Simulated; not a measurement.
# TiOs3: single points about a listed cell, part 2 of 2

A set of self-consistent runs on TiOs3 under moves of single atoms, random distortions, further strains and shifts, other functionals, to map its energy surface near the listed cell.

DFT PBE, scalar-relativistic, plane waves, PAW. Earlier steps stand in the parts before.

## Step 7: A random distortion, cell strained

What differs from the listed cell: strain xx, yy, zz, yz, xz, xy = +1.8, +3.5, +2.1, +0.1, +0.1, -0.4 %; atoms moved by 0.03 Å root mean square, at most 0.04 Å.

File input.yaml:

```yaml
crystal:
  lattice:
    - [3.9595015696, -0.0141124744, 0.0022160084]
    - [-0.0141124744, 4.0231048979, 0.0047819128]
    - [0.0022160084, 0.0047819128, 3.9701150835]
  atoms:
    - { symbol: Ti, position: [0.0018056791, 0.003475032, -0.0040820694] }
    - { symbol: Os, position: [0.4998559572, 0.5051906843, -0.0010571711] }
    - { symbol: Os, position: [0.5044576095, -0.0064664918, 0.5080895452] }
    - { symbol: Os, position: [-0.0061192458, 0.4978007755, 0.4970522675] }
basis:
  ecutwfc: 420
kpoints:
  mp_grid: { grid: [10, 10, 10] }
hamiltonian:
  xc: pbe
scf:
  occupations: { method: gaussian, width: 0.1 }
output:
  forces: true
  stress: true
  eigenvalues: true
  write_density: true
  write_potential: true
  elf: true
  volumetric_format: npy
```

Command:

```
$ dft run input.yaml --threads 1 --pin off --max-ram 1331MiB --backend cpu --events-out ev --progress --plain --runs-dir out
```

Log:

```text
Warning: RAYON_NUM_THREADS=1 ignored (pool sized by the plan → 1); use --threads N
Engine: dft, x86_64-unknown-linux-gnu
Pseudopotentials: kind: paw
Pseudopotential: Ti, paw, valence charge 12, recommended cutoff 420 eV (normal), Ti.paw
Pseudopotential: Os, paw, valence charge 16, recommended cutoff 420 eV (normal), Os.paw
Functional definition: PBE
  parameter kappa = 0.804
  parameter beta = 0.06672455060314922
  exchange = pbe_x(kappa = kappa, mu = beta*pi^2/3)
  correlation = pbe_c(beta = beta)
Crystal: 4 atoms, lattice volume = 63.241 Å³
Basis set: ecut = 420 eV, 1235 PW (Γ), exchange–correlation on 54×54×54 points (8 copies of the dense FFT grid, shifted against one another)
Bands: 36, of which v1, the nominal top of the filled ones, is band 30 counted from 1 (29 counted from 0)
Symmetry: 1 space group operations
Space group: P1 (ITA 1), of the structure as read, at distance tolerance 4.0e-5 Å
k-points: 504 of 1000 (time reversal used)
Non-local potential: Ti, projectors of the file, l = 0: 3, l = 1: 2, l = 2: 3, l = 3: 1
Non-local potential: Os, projectors of the file, l = 0: 3, l = 1: 2, l = 2: 2, l = 3: 1
PAW form: soft (Blöchl's): semilocal exchange-correlation on the pseudo side does not see the compensation charge
PAW one-centre angular grid: Ti, 590 points (default); XC on 64 Gauss nodes
PAW one-centre angular grid: Os, 590 points (default); XC on 64 Gauss nodes
Initial density: superposition of atomic densities (neutral atoms: chi_scale 0, normalization atom), corrected by the library's trained network
Initial wavefunctions: pseudopotential atomic-orbital guess
Functional: x = pbe(κ = 0.804, μ = 0.2195149727645171), c = pbe(β = 0.06672455060314922)
SCF iter   1: F=—  HF=-36653.484474 eV  |F-HF|=—  |Δ(HF+E_count)|=         —  Δρ=4.84e-3  dr2=6.69e-3  ethr=1.77e-3  ⟨swp⟩=3.9  Hψ=55743  notcnv=0
preconditioner: auto → Kerker (q_TF=auto, 2.704 Å⁻¹)  [metal: Δε(μ)=0.004 eV  Ē_g=4.505 eV  σ=0.100 eV  W_gap=0.02  n_scr=18 (ndim 8)  ℏωp=24.7 eV  f_vac=0.000  D(μ)=5.48/eV (n_scr^D=80)]
SCF iter   2: F=—  HF=-36653.487197 eV  |F-HF|=—  |Δ(HF+E_count)|=   2.72e-3  Δρ=2.60e-3  dr2=1.57e-3  ethr=1.11e-5  ⟨swp⟩=2.0  Hψ=28606  notcnv=0
SCF iter   3: F=—  HF=-36653.487702 eV  |F-HF|=—  |Δ(HF+E_count)|=   5.05e-4  Δρ=3.26e-4  dr2=3.14e-5  ethr=2.61e-6  ⟨swp⟩=2.5  Hψ=23328  notcnv=0
SCF iter   4: F=—  HF=-36653.487818 eV  |F-HF|=—  |Δ(HF+E_count)|=   1.16e-4  Δρ=6.60e-5  dr2=2.12e-6  ethr=5.23e-8  ⟨swp⟩=2.7  Hψ=30597  notcnv=0
SCF iter   5: F=—  HF=-36653.487819 eV  |F-HF|=—  |Δ(HF+E_count)|=   2.74e-7  Δρ=1.46e-5  dr2=1.33e-7  ethr=3.53e-9  ⟨swp⟩=2.2  Hψ=22967  notcnv=0
```

Wall time 2.8 min (1 thread of an x86-64 CPU, shared host).

The run hit its time limit, so its numbers aren't used.

## Step 8: Another functional, on a distorted cell: r2SCAN

The change: strain xx, yy, zz, yz, xz, xy = +1.4, +1.4, +1.4, +0.0, +0.0, +0.0 %.

File input.yaml:

```yaml
crystal:
  lattice:
    - [3.9409959558, 0.0, 0.0]
    - [0.0, 3.9409959558, 0.0]
    - [0.0, 0.0, 3.9409959558]
  atoms:
    - { symbol: Ti, position: [0.0, 0.0, 0.0] }
    - { symbol: Os, position: [0.5, 0.5, 0.0] }
    - { symbol: Os, position: [0.5, 0.0, 0.5] }
    - { symbol: Os, position: [0.0, 0.5, 0.5] }
basis:
  ecutwfc: 500
kpoints:
  mp_grid: { grid: [12, 12, 12] }
hamiltonian:
  xc: r2scan
scf:
  occupations: { method: gaussian, width: 0.1 }
output:
  forces: true
  stress: true
  eigenvalues: true
```

Command:

```
$ dft run input.yaml --threads 1 --pin off --max-ram 1331MiB --backend cpu --events-out ev --progress --plain --runs-dir out
```

Log (excerpt; [...] marks lines left out):

```text
Warning: RAYON_NUM_THREADS=1 ignored (pool sized by the plan → 1); use --threads N
[...]
Pseudopotentials: kind: paw
Pseudopotential: Ti, paw, valence charge 12, recommended cutoff 500 eV (meta_gga), Ti.paw
Pseudopotential: Os, paw, valence charge 16, recommended cutoff 500 eV (meta_gga), Os.paw
Functional definition: r2SCAN
[...]
Crystal: 4 atoms, lattice volume = 61.209 Å³
Basis set: ecut = 500 eV, 1551 PW (Γ), exchange–correlation on 120×120×120 points (64 copies of the dense FFT grid, shifted against one another)
Bands: 36, of which v1, the nominal top of the filled ones, is band 30 counted from 1 (29 counted from 0)
Symmetry: 48 space group operations
Space group: Pm-3m (ITA 221), of the structure as read, at distance tolerance 3.9e-5 Å
k-points: 84 of 1728
[...]
the search or the solves at the SCF's close seem to have found levels that the self-consistency loop had missed (the run counts 1). By its estimate they hold under 1e-12 electrons; where the run keeps them, the occupations were computed again with them
[...]
SCF converged after 8 iterations
Free energy (F): -36697.616123 eV
[...]
E sigma→0 (E₀):  -36697.601509 eV
Entropy (-TS):   -0.029227 eV (-7.307 meV/atom)
Fermi energy:    20.778636 eV
[...]
--- Forces (eV/Å), atoms counted from 1 ---
  atom   1  Ti    -0.00000000     0.00000000    -0.00000000
  atom   2  Os     0.00000000    -0.00000000     0.00000000
  atom   3  Os     0.00000000    -0.00000000     0.00000000
  atom   4  Os     0.00000000     0.00000000     0.00000000
[...]
--- Stress (GPa, compression-positive) ---
      -17.662578       0.000000       0.000000
        0.000000     -17.662578       0.000000
        0.000000       0.000000     -17.662578
  P = ⅓ Tr σ = -17.6626 GPa (-176.626 kbar)
--- Band table (eV; the first three rows and the last of 84) ---
[...]
```

It took 37 s on 1 thread of an x86-64 CPU, shared host; peak memory 0.6 GiB.

## Step 9: All points side by side

This closing draws on all 2 parts.

| step | case | energy (meV/atom) | pressure (GPa) | largest force (eV/Å) | gap on the mesh (eV) |
| --- | --- | --- | --- | --- | --- |
| 2 | a change within a subgroup | +0.0 | 6.8 | 0.00 | 0.00 |
| 4 | a single atom displaced | -259.2* | -0.1 | 1.31 | 0.00 |
| 5 | a change within a subgroup | -47.6 | 11.2 | 3.97 | 0.00 |
| 6 | a distortion that keeps the symmetry | -282.1* | -0.8 | 0.00 | 0.00 |
| 7 | a random distortion, cell strained | timeout |  |  |  |
| 8 | another functional, on a distorted cell: r2SCAN | n/a | -17.7 | 0.00 | 0.00 |

Energies are counted from step 2, with the smearing taken to zero; a star marks another k mesh, which can shift energies by itself, so starred rows don't rank against the others. Other atoms or functionals have another zero of energy (n/a). A gap of 0.00 means none on the mesh at this level.

Among the distorted cells of the listed formula and level the largest force, 3.97 eV/Å, comes in step 5, shared by 3 atoms. The distorted cells of the listed formula and level show no gap on the mesh. The runs treat Os without spin-orbit coupling.
